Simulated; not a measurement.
# CH5AlCl2Se: single points with varied inputs, part 2 of 2

Gaussian basis; the settings change from run to run.

### Step 7. wPBEh/ANO-RCC-VTZP

This run has the search for lower states set to off.

Input file in.yaml:

```yaml
crystal:
  periodic: [false, false, false]
  atoms:
    - {symbol: C, position_ang: [-1.341958, -0.619713, -0.016151]}
    - {symbol: Al, position_ang: [0.573380, -0.785630, -0.278674]}
    - {symbol: Cl, position_ang: [1.720592, -1.815291, 1.181590]}
    - {symbol: Cl, position_ang: [1.331134, -0.867808, -2.260522]}
    - {symbol: Se, position_ang: [1.572657, 1.607747, 0.266403]}
    - {symbol: H, position_ang: [-1.831998, -1.575937, -0.224498]}
    - {symbol: H, position_ang: [-1.589455, -0.346505, 1.013188]}
    - {symbol: H, position_ang: [-1.782037, 0.122701, -0.687412]}
    - {symbol: H, position_ang: [0.831653, 1.836282, 1.515342]}
    - {symbol: H, position_ang: [0.599130, 2.392854, -0.506264]}
basis:
  gaussian: {orbitals: ANO-RCC-VTZP}
hamiltonian: {xc: {name: wPBEh}}
scf: {lower_state_search: off}
output: {forces: true}
```

On the command line:

```bash
$ dft run in.yaml --threads 4 --pin off --events-out ev --progress --plain --max-ram 11315MiB
```

What it wrote (excerpt; [...] marks lines left out):

```text
Functional definition: wPBEh
  name "wPBEh"
  cite "Heyd, Scuseria & Ernzerhof, J. Chem. Phys. 118, 8207 (2003) doi:10.1063/1.1564060"
  cite "Krukau, Vydrov, Izmaylov & Scuseria, J. Chem. Phys. 125, 224106 (2006) doi:10.1063/1.2404663"
  cite "Heyd & Scuseria, J. Chem. Phys. 120, 7274 (2004) doi:10.1063/1.1668634"
  cite "Ernzerhof & Perdew, J. Chem. Phys. 109, 3313 (1998) doi:10.1063/1.476928"
  cite "Perdew, Burke & Ernzerhof, Phys. Rev. Lett. 77, 3865 (1996) doi:10.1103/PhysRevLett.77.3865"
  parent pbe
[...]
2101 factors; their error is unknown
121 factors; integrals over basis functions are off by at most 2.9e-6 eV
[...]
mean field -98959.26341007 eV, -3636.6858533223 hartree, gradient 1.4e-6 eV, S^2 0.000000; 0 other end points of the search recorded, 0 dependent functions left out
[...]
Atom 1 at     0.573380    -0.785630    -0.278674 Å, force    -0.056603     0.017285     0.011600 eV/Å
Atom 2 at     1.720592    -1.815291     1.181590 Å, force     0.031375    -0.025520     0.025922 eV/Å
Atom 3 at     1.331134    -0.867808    -2.260522 Å, force     0.023512    -0.007099    -0.041351 eV/Å
Atom 4 at     1.572657     1.607747     0.266403 Å, force     0.010486     0.043367     0.010757 eV/Å
Atom 5 at    -1.831998    -1.575937    -0.224498 Å, force     0.009906     0.033351     0.008105 eV/Å
Atom 6 at    -1.589455    -0.346505     1.013188 Å, force     0.003729    -0.009875    -0.036190 eV/Å
Atom 7 at    -1.782037     0.122701    -0.687412 Å, force     0.010666    -0.026691     0.024437 eV/Å
Atom 8 at     0.831653     1.836282     1.515342 Å, force     0.004264     0.003798    -0.038512 eV/Å
Atom 9 at     0.599130     2.392854    -0.506264 Å, force     0.012940    -0.015532     0.033225 eV/Å
Dipole moment:    -0.261390     0.941873     0.288956 e Å
Checks for a lower state left out: stability, starts, cluster_reference, orbital_swaps, neighbouring_geometries, increment
```

It took 19 s on 4 threads of Intel Xeon Platinum 8488C, shared host; peak memory 1.4 GiB.

Largest force 0.060 eV/Å, dipole 4.90 D.

### Step 8. B97/def2-TZVPP

in.yaml, as its differences from that of step 7:

```diff
@@ -14,5 +14,3 @@
 basis:
-  gaussian: {orbitals: ANO-RCC-VTZP}
-hamiltonian: {xc: {name: wPBEh}}
-scf: {lower_state_search: off}
-output: {forces: true}
+  gaussian: {orbitals: def2-TZVPP}
+hamiltonian: {xc: {name: B97}}
```

The command is unchanged.

What it wrote (excerpt; [...] marks lines left out):

```text
Functional definition: B97
  name "B97"
  cite "Becke, J. Chem. Phys. 107, 8554 (1997) doi:10.1063/1.475007"
[...]
      + integral(e_c_pw_opposite_spin*poly(b97_u_opposite, cos0, cos1, cos2))
1798 factors; their error is unknown
[...]
mean field -98108.88836834 eV, -3605.4351469435 hartree, gradient 6.4e-5 eV, S^2 0.000000; 0 other end points of the search recorded, 0 dependent functions left out
reference -98108.88839674 eV, -3605.4351479870 hartree; 46, 46 occupied and 229, 229 virtual orbitals, 1798 factors
Total energy: -98108.88839674 eV, -3605.4351479870 hartree
```

It took 11 s on 4 threads of Intel Xeon Platinum 8488C, shared host; peak memory 0.94 GiB.

### Step 9. wB97/def2-TZVP

This run has atoms shaken by 0.03 Å, relativity set to none, the search for lower states set to off.

Input file in.yaml:

```yaml
crystal:
  periodic: [false, false, false]
  atoms:
    - {symbol: C, position_ang: [-1.330934, -0.584490, 0.013171]}
    - {symbol: Al, position_ang: [0.619448, -0.795857, -0.245353]}
    - {symbol: Cl, position_ang: [1.755513, -1.869222, 1.184235]}
    - {symbol: Cl, position_ang: [1.374093, -0.877769, -2.278564]}
    - {symbol: Se, position_ang: [1.550647, 1.583295, 0.305215]}
    - {symbol: H, position_ang: [-1.883127, -1.568599, -0.228229]}
    - {symbol: H, position_ang: [-1.555676, -0.335918, 0.948474]}
    - {symbol: H, position_ang: [-1.846262, 0.152849, -0.653360]}
    - {symbol: H, position_ang: [0.814484, 1.858373, 1.542236]}
    - {symbol: H, position_ang: [0.641019, 2.445337, -0.492007]}
basis:
  gaussian: {orbitals: def2-TZVP}
hamiltonian: {xc: {name: wB97}, pseudopotentials: {relativity: none}}
scf: {lower_state_search: off}
output: {forces: true}
```

Launched as before.

What it wrote (excerpt; [...] marks lines left out):

```text
Functional definition: wB97
  name "wB97"
  cite "Chai & Head-Gordon, J. Chem. Phys. 128, 084106 (2008) doi:10.1063/1.2834918"
  cite "Becke, J. Chem. Phys. 107, 8554 (1997) doi:10.1063/1.475007"
[...]
  # The coefficients of nought are those of the uniform gas.
[...]
      + integral(e_c_pw_opposite_spin*poly(b97_u_opposite, 1, cos1, cos2, cos3, cos4))
[...]
1558 factors; their error is unknown
456 factors; integrals over basis functions are off by at most 2.9e-5 eV
[...]
mean field -98119.79033425 eV, -3605.8357868010 hartree, gradient 4.4e-6 eV, S^2 0.000000; 0 other end points of the search recorded, 0 dependent functions left out
[...]
reference -98119.79032253 eV, -3605.8357863702 hartree; 46, 46 occupied and 174, 174 virtual orbitals, 1558 factors
Total energy: -98119.79032253 eV, -3605.8357863702 hartree
[...]
Atom 1 at     0.619448    -0.795857    -0.245353 Å, force    -0.576788    -0.081071    -0.736900 eV/Å
Atom 2 at     1.755513    -1.869222     1.184235 Å, force    -0.070328     0.097966    -0.058149 eV/Å
Atom 3 at     1.374093    -0.877769    -2.278564 Å, force    -0.208025     0.048645     0.681756 eV/Å
Atom 4 at     1.550647     1.583295     0.305215 Å, force    -0.152119     0.558498    -0.133923 eV/Å
Atom 5 at    -1.883127    -1.568599    -0.228229 Å, force     0.920866     1.286503     0.463562 eV/Å
Atom 6 at    -1.555676    -0.335918     0.948474 Å, force    -1.032982     1.014373     4.326882 eV/Å
Atom 7 at    -1.846262     0.152849    -0.653360 Å, force     0.676102    -0.389886     0.343740 eV/Å
Atom 8 at     0.814484     1.858373     1.542236 Å, force     0.040450    -0.058230    -0.068289 eV/Å
Atom 9 at     0.641019     2.445337    -0.492007 Å, force     0.290693    -0.387545     0.246194 eV/Å
Dipole moment:    -0.275071     0.994273     0.380088 e Å
Checks for a lower state left out: stability, starts, cluster_reference, orbital_swaps, neighbouring_geometries, increment
```

Wall time 5.5 s (4 threads of Intel Xeon Platinum 8488C, shared host).

Largest force 5.480 eV/Å, dipole 5.28 D.

### Step 10. revPBE/cc-pVDZ

This run has a point charge of 0.50 e beside it, D4 dispersion.

Input file in.yaml:

```yaml
crystal:
  periodic: [false, false, false]
  atoms:
    - {symbol: C, position_ang: [-1.341958, -0.619713, -0.016151]}
    - {symbol: Al, position_ang: [0.573380, -0.785630, -0.278674]}
    - {symbol: Cl, position_ang: [1.720592, -1.815291, 1.181590]}
    - {symbol: Cl, position_ang: [1.331134, -0.867808, -2.260522]}
    - {symbol: Se, position_ang: [1.572657, 1.607747, 0.266403]}
    - {symbol: H, position_ang: [-1.831998, -1.575937, -0.224498]}
    - {symbol: H, position_ang: [-1.589455, -0.346505, 1.013188]}
    - {symbol: H, position_ang: [-1.782037, 0.122701, -0.687412]}
    - {symbol: H, position_ang: [0.831653, 1.836282, 1.515342]}
    - {symbol: H, position_ang: [0.599130, 2.392854, -0.506264]}
basis:
  gaussian: {orbitals: cc-pVDZ, point_charges: [{charge: 0.50, position_ang: [5.357, -0.202, -0.582]}]}
hamiltonian: {xc: {name: revPBE}, dispersion: d4}
```

Same command.

What it wrote:

```text
Functional definition: revPBE
  name "revPBE"
  cite "Zhang & Yang, Phys. Rev. Lett. 80, 890 (1998) doi:10.1103/PhysRevLett.80.890"
  cite "Perdew, Burke & Ernzerhof, Phys. Rev. Lett. 77, 3865 (1996) doi:10.1103/PhysRevLett.77.3865"
  parameter kappa = 1.245
  parameter beta = 0.06672455060314922
  exchange = pbe_x(kappa = kappa, mu = beta*pi^2/3)
  correlation = pbe_c(beta = beta)
1635 factors; their error is unknown
mean field evaluation 1: about -98094.2114 eV, gradient 5.7e1 eV
mean field evaluation 2: about -98080.3931 eV, gradient 8.1e1 eV
mean field evaluation 4: about -98102.3662 eV, gradient 5.8e0 eV
mean field evaluation 8: about -98102.3846 eV, gradient 1.4e-1 eV
mean field evaluation 16: about -98102.3846 eV, gradient 2.3e-5 eV
mean field -98102.38463466 eV, -3605.1961391393 hartree, gradient 2.3e-5 eV, S^2 0.000000; 0 other end points of the search recorded, 0 dependent functions left out
reference -98102.38468588 eV, -3605.1961410214 hartree; 46, 46 occupied and 74, 74 virtual orbitals, 1635 factors
Total energy: -98103.11262699 eV, -3605.2228923639 hartree
```

It took 1.6 s on 4 threads of Intel Xeon Platinum 8488C, shared host.

### Step 11. The runs in one table

```tsv
level	charge	multiplicity	geometry	functions	energy (eV)	time
SPW92/STO-3G	0	1	relaxed	55	-96801.696	0.55 s
r2SCANh/def2-mTZVP	-1	2	shaken	136	-98788.337	23 s
PBE-QIDH/aug-pcseg-2	0	3	scaled, point charge	370	-98080.849	3.8 min
BHLYP/aug-pcseg-2	0	1	relaxed	370	-98117.494	15 s
PBE-QIDH/aug-pcseg-2	1	2	scaled	370	-98069.628	1.8 min
wPBEh/ANO-RCC-VTZP	0	1	relaxed	245	-98959.263	19 s
B97/def2-TZVPP	0	1	relaxed	275	-98108.888	11 s
wB97/def2-TZVP	0	1	shaken	220	-98119.790	5.5 s
revPBE/cc-pVDZ	0	1	relaxed, point charge	120	-98103.113	1.6 s
```

### Step 12. What came out

The summary covers parts 1 to 2.

```
                                         quantity                          value
                                             runs                              9
                                         quickest           SPW92/STO-3G, 0.55 s
                                          slowest  PBE-QIDH/aug-pcseg-2, 3.8 min
spread of total energies, same state and geometry                      2157.6 eV
```

**Reading.** PBE-QIDH/aug-pcseg-2 took 410 times as long as SPW92/STO-3G. The jobs differ in tasks and options as well as level. Total energies at one charge and spin differ by 2158 eV between levels, so only differences within one level mean anything. Some of these runs are scalar-relativistic and others not, which shifts the totals of all-electron atoms past neon by several eV an atom and more; core potentials, where a basis has them, take the core out of the total altogether. At the PBE0-D4/def2-TZVP geometry and in the same state, the sound runs without point charges leave forces up to 0.06 eV/Å (wPBEh/ANO-RCC-VTZP), against 5.5 eV/Å where the atoms were moved.
